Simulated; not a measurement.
# N on W (Tungsten) (100), part 4 of 4

The task, for W (Tungsten): cut and relax a (100) slab, then compare the adsorption sites of N.

DFT PBE, scalar-relativistic, plane waves, PAW. The steps go on from the part before.

### Step 6. N at the hollow over W site

input.yaml reads:

```yaml
crystal:
  lattice:
    - [4.5022272037, 0.0, 0.0]
    - [0.0, 4.5022272037, 0.0]
    - [0.0, 0.0, 25.3671107724]
  atoms:
    - { symbol: W, position: [0.0, 0.5, 0.3350795475] }
    - { symbol: W, position: [0.5, 0.0, 0.3350795475] }
    - { symbol: W, position: [0.0, 0.0, 0.3978292122] }
    - { symbol: W, position: [0.5, 0.5, 0.3978292122] }
    - { symbol: W, position: [0.0, 0.5, 0.4593318906] }
    - { symbol: W, position: [0.5, 0.0, 0.4593318906] }
    - { symbol: W, position: [0.0, 0.0, 0.5242301518] }
    - { symbol: W, position: [0.5, 0.5, 0.5242301518] }
    - { symbol: W, position: [0.0, 0.5, 0.5795278941] }
    - { symbol: W, position: [0.5, 0.0, 0.5795278941] }
    - { symbol: "N", position: [0.0, 0.0, 0.6165837499] }
basis:
  ecutwfc: 420
kpoints:
  mp_grid: { grid: [7, 7, 1] }
hamiltonian:
  xc: pbe
scf:
  occupations: { method: gaussian, width: 0.1 }
output:
  forces: true
  eigenvalues: true
  write_density: true
  write_potential: true
  elf: true
  volumetric_format: npy
relax:
  adjacent_minimum: "off"
  f_tol: 0.03
  max_steps: 70
  constraints: [{ sites: [0, 1, 2, 3] }]
efield:
  axis: 3
  dipole_correction: true
```

Started as:

```sh
> dft run input.yaml --threads 2 --pin off --max-ram 5120MiB --backend cpu --events-out ev --progress --plain --runs-dir out
```

Standard output:

```text
Warning: RAYON_NUM_THREADS=2 ignored (pool sized by the plan → 2); use --threads N
Engine: dft, x86_64-unknown-linux-gnu
Pseudopotentials: kind: paw
Pseudopotential: W, paw, valence charge 14, recommended cutoff 420 eV (normal), W.paw
Pseudopotential: N, paw, valence charge 5, recommended cutoff 420 eV (normal), N.paw
Functional definition: PBE
  parameter kappa = 0.804
  parameter beta = 0.06672455060314922
  exchange = pbe_x(kappa = kappa, mu = beta*pi^2/3)
  correlation = pbe_c(beta = beta)
Crystal: 11 atoms, lattice volume = 514.193 Å³
Basis set: ecut = 420 eV, 10101 PW (Γ), exchange–correlation on 64×64×360 points (8 copies of the dense FFT grid, shifted against one another)
Bands: 87, of which v1, the nominal top of the filled ones, is band 73 counted from 1 (72 counted from 0)
Symmetry: 8 space group operations
Space group: P4mm (ITA 99), of the structure as read, at distance tolerance 8.0e-5 Å
k-points: 10 of 49
Non-local potential: W, projectors of the file, l = 0: 3, l = 1: 2, l = 2: 2, l = 3: 1
Non-local potential: N, projectors of the file, l = 0: 2, l = 1: 2, l = 2: 1
PAW form: soft (Blöchl's): semilocal exchange-correlation on the pseudo side does not see the compensation charge
PAW one-centre angular grid: W, 590 points (default); XC on 64 Gauss nodes
PAW one-centre angular grid: N, 110 points (default); XC on 64 Gauss nodes
Initial density: superposition of atomic densities (neutral atoms: chi_scale 0, normalization atom), corrected by the library's trained network
Initial wavefunctions: pseudopotential atomic-orbital guess
Functional: x = pbe(κ = 0.804, μ = 0.2195149727645171), c = pbe(β = 0.06672455060314922)
SCF iter   1: F=—  HF=-104223.117674 eV  |F-HF|=—  |Δ(HF+E_count)|=         —  Δρ=6.31e-3  dr2=4.29e-1  ethr=1.77e-3  p=-0.050 e·Å  D=-1.75e-2 V/Å  ΔV_dip=0.44 eV  dr2_dipole=3.14e-2  V_vac-E_F(+/−)=4.72/4.28 eV  ⟨swp⟩=9.3  Hψ=4357  notcnv=0
efield: sawtooth ramp at fractional position 0.9258 (placed from the atoms, in the widest stretch of the axis that holds none; the zero of the levels goes with the place), width 0.1000; the density the first Hamiltonian is built on has a dipole p = -0.050 e·Å; the dipole correction subtracts the counter field D = -1.75e-2 V/Å, which shifts the + side's vacuum level by +0.44 eV against the − side's; the planar-averaged density in the ramp window peaks in size at 1.8e-5 e/Å³
preconditioner: auto → LDOS  [metal: Δε(μ)=0.081 eV  Ē_g=4.808 eV  σ=0.100 eV  W_gap=0.41  n_scr=104 (ndim 8)  ℏωp=13.2 eV  f_vac=0.596  D(μ)=9.14/eV (n_scr^D=50)  β→1.0]
SCF iter   2: F=—  HF=-104223.129363 eV  |F-HF|=—  |Δ(HF+E_count)|=   1.17e-2  Δρ=6.07e-3  dr2=5.39e-1  ethr=2.96e-4  p=-0.001 e·Å  D=-3.63e-4 V/Å  ΔV_dip=0.01 eV  dr2_dipole=5.41e-2  V_vac-E_F(+/−)=4.29/4.29 eV  ⟨swp⟩=2.1  Hψ=1444  notcnv=0  defer=67
SCF iter   3: F=—  HF=-104223.073188 eV  |F-HF|=—  |Δ(HF+E_count)|=   5.62e-2  Δρ=1.21e-3  dr2=1.37e-2  ethr=2.96e-4  p=-0.010 e·Å  D=-3.69e-3 V/Å  ΔV_dip=0.09 eV  dr2_dipole=6.10e-5  V_vac-E_F(+/−)=4.38/4.28 eV  ⟨swp⟩=2.0  Hψ=1204  notcnv=0  defer=67
SCF iter   4: F=—  HF=-104223.072340 eV  |F-HF|=—  |Δ(HF+E_count)|=   8.48e-4  Δρ=4.85e-4  dr2=2.90e-3  ethr=9.47e-6  p=-0.007 e·Å  D=-2.50e-3 V/Å  ΔV_dip=0.06 eV  dr2_dipole=1.72e-4  V_vac-E_F(+/−)=4.35/4.28 eV  ⟨swp⟩=2.5  Hψ=1291  notcnv=0  defer=45
SCF iter   5: F=—  HF=-104223.072369 eV  |F-HF|=—  |Δ(HF+E_count)|=   2.85e-5  Δρ=2.38e-4  dr2=5.19e-4  ethr=2.00e-6  p=-0.007 e·Å  D=-2.53e-3 V/Å  ΔV_dip=0.06 eV  dr2_dipole=1.10e-5  V_vac-E_F(+/−)=4.35/4.28 eV  ⟨swp⟩=2.5  Hψ=1139  notcnv=0  defer=45
SCF iter   6: F=—  HF=-104223.072411 eV  |F-HF|=—  |Δ(HF+E_count)|=   4.20e-5  Δρ=9.36e-5  dr2=4.70e-5  ethr=3.58e-7  p=-0.007 e·Å  D=-2.34e-3 V/Å  ΔV_dip=0.06 eV  dr2_dipole=4.01e-7  V_vac-E_F(+/−)=4.34/4.28 eV  ⟨swp⟩=2.4  Hψ=1135  notcnv=0  defer=45
SCF iter   7: F=-104223.072459 eV  HF=-104223.072450 eV  |F-HF|=8.60e-6  |Δ(HF+E_count)|=   3.95e-5  Δρ=4.70e-5  dr2=1.20e-5  ethr=1.55e-8  p=-0.006 e·Å  D=-2.29e-3 V/Å  ΔV_dip=0.06 eV  dr2_dipole=3.78e-9  V_vac-E_F(+/−)=4.34/4.29 eV  ⟨swp⟩=25.2  Hψ=10424  notcnv=0
SCF 1 converged in 7 iterations: F = -104223.072459 eV  dr2 = 1.20e-5
relax step   1: F+E_penalty+E_count = -104223.07245861 eV  Δ(F+E_penalty+E_count) = +0.000e0 eV  max|allowed force component| = 2.933e0 eV/Å  Δτ_max = 0.0000 Å  (7 SCF iters, dr2 threshold 2.25e-5 eV, accepted)
[... 13 lines left out ...]
relax step   2: F+E_penalty+E_count = -104223.91255792 eV  Δ(F+E_penalty+E_count) = -8.401e-1 eV  max|allowed force component| = 1.598e0 eV/Å  Δτ_max = 0.1984 Å  (7 SCF iters, dr2 threshold 1.00e-4 eV, accepted)
[... 10 lines left out ...]
relax step   3: F+E_penalty+E_count = -104224.08114027 eV  Δ(F+E_penalty+E_count) = -1.686e-1 eV  max|allowed force component| = 2.287e-1 eV/Å  Δτ_max = 0.1550 Å  (6 SCF iters, dr2 threshold 1.00e-4 eV, accepted)
[... 11 lines left out ...]
relax step   4: F+E_penalty+E_count = -104224.08567401 eV  Δ(F+E_penalty+E_count) = -4.534e-3 eV  max|allowed force component| = 2.462e-2 eV/Å  Δτ_max = 0.0161 Å  (7 SCF iters, dr2 threshold 3.27e-6 eV, accepted)
[... 7 lines left out ...]
relax step   5: F+E_penalty+E_count = -104224.08567408 eV  Δ(F+E_penalty+E_count) = -7.225e-8 eV  max|allowed force component| = 2.458e-2 eV/Å  Δτ_max = 0.0000 Å  (3 SCF iters, accepted)
SCF converged after 3 iterations
Free energy (F): -104224.085674 eV
Harris-Foulkes:  -104224.085674 eV  (|F-HF|=1.62e-9)
Internal energy: -104224.035330 eV  (E = F + TS)
E sigma→0 (E₀):  -104224.060502 eV
Entropy (-TS):   -0.050344 eV (-4.577 meV/atom)
Fermi energy:    4.649764 eV
Dipole field:    D = 0.037805 V/Å  (p = 0.107427 e·Å, saw-weighted, corrected)
Work function:   Φ+ = 3.3238 eV   Φ− = 4.2828 eV
Levels:          The Fermi level and band energies are counted from a zero that moves with the ramp; work functions are not
--- Per-component energies (eV) ---
  E_band       = -3346.498085
  E_kinetic    = 4598.394477
  E_local      = -190507.467837  (includes V_loc(G=0)·N_el)
  E_nonlocal   = 57.219391
  E_hartree    = 93106.894205
  E_xc         = -2712.838192
  E_vxc        = -2442.244248  (∫ρ·V_xc dr)
  E_paw        = -85751.223310  (= ΣΔE_a)
  E_vpaw       = -1267.690858  (= ΣTr[D̂ρ^β])
  E_aug_tail   = -0.000524  (compensation charges beyond the density's cutoff)
  E_efield     = 0.002031  (sawtooth field / dipole correction)
  E_vefield    = 1.502019  (∫n·V_field dr)
  E_ewald      = 76984.984429
  E_smearing   = -0.050344  (= −TS)
  E_closure    = 0.000000  (closes the sum)
  Σ components = -104224.085674   (vs F -104224.085674, Δ=0.00e0)
--- Forces (eV/Å), atoms counted from 1 ---
  atom   1  W      0.00000000     0.00000000     1.61334943
  atom   2  W      0.00000000     0.00000000     1.61334943
  atom   3  W     -0.00000000     0.00000000    -1.95751850
  atom   4  W     -0.00000000     0.00000000    -1.18423364
  atom   5  W     -0.00000000    -0.00000000    -0.02458108
  atom   6  W     -0.00000000     0.00000000    -0.02458108
  atom   7  W     -0.00000000     0.00000000    -0.01841712
  atom   8  W      0.00000000    -0.00000000     0.00395131
  atom   9  W     -0.00000000     0.00000000    -0.01354143
  atom  10  W     -0.00000000     0.00000000    -0.01354143
  atom  11  N      0.00000000    -0.00000000     0.00579610
  max |Σ_I F_I| component: 3.20e-5 eV/Å
--- Band table (eV; the first three rows and the last of 10) ---
  k-point 0: bands = ["-70.0015", "-69.9789", "-69.5388", "-69.4702", "-69.4572", "-69.4321", "-69.2987", "-69.2427", "-69.2342", "-69.1939", "-34.5470", "-34.5470", "-34.3556", "-34.2449", "-34.2264", "-34.2264", "-34.1255", "-34.1255", "-34.0144", "-33.8867", "-33.8867", "-33.8178", "-33.7670", "-33.7597", "-33.7597", "-33.7431", "-33.5762", "-33.5740", "-33.5637", "-33.5637", "-33.4654", "-33.4654", "-33.4372", "-33.3623", "-33.3623", "-33.2122", "-33.1522", "-33.1522", "-33.1011", "-33.1011", "-11.2806", "-4.1126", "-2.1583", "-1.0549", "-0.9845", "-0.7975", "-0.5987", "0.0478", "0.0478", "0.1638", "0.3404", "0.3858", "0.5888", "0.6784", "1.1541", "1.1541", "1.3919", "1.3919", "1.9626", "2.0494", "2.1689", "2.1689", "3.3276", "3.3276", "3.6179", "3.6992", "3.6992", "3.7205", "3.7205", "4.0895", "4.4070", "4.5376", "4.5376", "4.6078", "4.7847", "5.9056", "6.0219", "6.0734", "6.1043", "6.1043", "6.2885", "6.5007", "6.6870", "6.6870", "7.0494", "7.1341", "7.3539"]
[... 3 lines left out ...]
--- Relaxed structure (5 steps of the walk, 5 accepted, 0 SCFs on fresh bases) ---
  F+E_penalty+E_count = -104224.08567408 eV   max|allowed force component| = 2.458e-2 eV/Å
  atoms:
    - { symbol: W, position: [0.0, 0.5, 0.33507954750000013] }
    - { symbol: W, position: [0.5, 0.0, 0.33507954750000013] }
    - { symbol: W, position: [0.0, 0.0, 0.39782921220000006] }
    - { symbol: W, position: [0.5, 0.5, 0.39782921220000006] }
    - { symbol: W, position: [4.741754280568424e-19, 0.5, 0.4597650494268631] }
    - { symbol: W, position: [0.5, 0.0, 0.4597650494268631] }
    - { symbol: W, position: [-4.657190107919296e-18, 4.2777271275969296e-35, 0.5199758128269939] }
    - { symbol: W, position: [0.5, 0.5, 0.5257554367834204] }
    - { symbol: W, position: [6.071154456066213e-18, 0.5, 0.5850738882327419] }
    - { symbol: W, position: [0.5, 0.0, 0.5850738882327419] }
    - { symbol: N, position: [-1.4557634104498006e-17, 0.0, 0.6032853642446202] }
```

Wall time 84 s (2 threads of Intel Xeon 6975P-C (Granite Rapids), shared host); peak memory 1.1 GiB.

Step by step:

| step | E - E(step 1) (eV/cell) | largest force component (eV/Å) |
| --- | --- | --- |
| 1 | 0.0000 | 2.9327 |
| 2 | -0.8401 | 1.5980 |
| 3 | -1.0087 | 0.2287 |
| 4 | -1.0132 | 0.0246 |
| 5 | -1.0132 | 0.0246 |

Step 1 is the start.

This gives work function 3.32 eV (top face), 4.28 eV (bottom face); dipole along +c 0.107 e·Å per cell.

Density in a lattice plane of the grid's cell (edges 4.50 and 25.37 Å, at 0.000 of the third edge), which holds W and N.

Ten even steps from '0' (0.00 e/Å³) to '9' (5.11 e/Å³):
```
000000
000000
000000
000000
000000
000000
000000
612921
310201
820102
003930
740004
003930
000100
000000
000000
000000
000000
000000
000000
```
Columns run along the first of these edges and rows up along the second, over one cell in 6 and 20 even steps from the bottom left corner. Atoms in the plane (fractional): W at (0.50, 0.34), W at (0.00, 0.40), W at (0.50, 0.46), W at (1.00, 0.52), W at (0.50, 0.59), N at (1.00, 0.60).

ELF in the same plane.

Ten even steps from '0' (0.00) to '9' (0.77):
```
000000
000000
000000
000000
000000
000000
840004
096669
534343
853235
357375
075457
156665
332523
111011
000000
000000
000000
000000
000000
```
Columns run along the first of these edges and rows up along the second, over one cell in 6 and 20 even steps from the bottom left corner. Atoms in the plane (fractional): W at (0.50, 0.34), W at (0.00, 0.40), W at (0.50, 0.46), W at (1.00, 0.52), W at (0.50, 0.59), N at (1.00, 0.60).

Both are smooth fields of the valence electrons: close to the nuclei they are not physical.

The highest ELF values outside the cores: 0.85 beside N, off the lines to its neighbours, 0.7 Å from N; 0.78 in the shell around N, 0.6 Å from N; 0.52 between the atoms, 1.7 Å from W.

### Step 7. Adsorption of N: the sites compared

E_ads = E(slab + N) − E(slab) − E(free N), negative where bound. The free N was computed alone in a box, spin-polarised where it has unpaired electrons: -378.730 eV. Places are fractions of a and b; there is one adsorbate per 20.3 Å². Heights count from the highest slab atom, and bonded means within 1.25 times the sum of covalent radii.

```csv
start,ends at,E_ads (eV),height (Å),shortest contact (Å),"Δφ, top (eV)",Δ dipole (e·Å)
"top (W) at (0.50, 0.00)","(0.50, 0.00), 1 bonded",-5.51,1.71,N–W 1.71,+3.03,-0.347
"bridge (W-W) at (0.75, 0.25)","(0.75, 0.25), 2 bonded",-7.08,1.27,N–W 1.89,+1.13,-0.127
"hollow over W at (0.00, 0.00)","(0.00, 0.00), 5 bonded",-7.66,0.46,N–W 2.11,-0.78,+0.094
```

### Step 8. Results

This closing draws on all 4 parts.

| quantity | value |
| --- | --- |
| clean slab: work function | 4.10 eV (top face), 4.22 eV (bottom face) |
| clean slab: dipole along +c | 0.013 e·Å per cell |
| N: lowest end | E_ads -7.66 eV, from the hollow over W start, 5 bonded, 0.46 Å high |

What this shows: N binds with 7.66 eV at best, a strong chemical bond when counted from the free atom, not from the element's molecule or solid; the ends span 2.15 eV. It lowers the work function by 0.78 eV, as a dipole layer with its positive end outwards does. The slab runs have no spin polarisation, while the free adsorbate has its spin; a moment that survived on the surface would lower E_ads. A start on a symmetric site keeps its symmetry, so an end may be a saddle point and not a minimum. The runs treat W without spin-orbit coupling. The final runs have no spin polarisation, so no magnetic state was tried and one may lie lower.
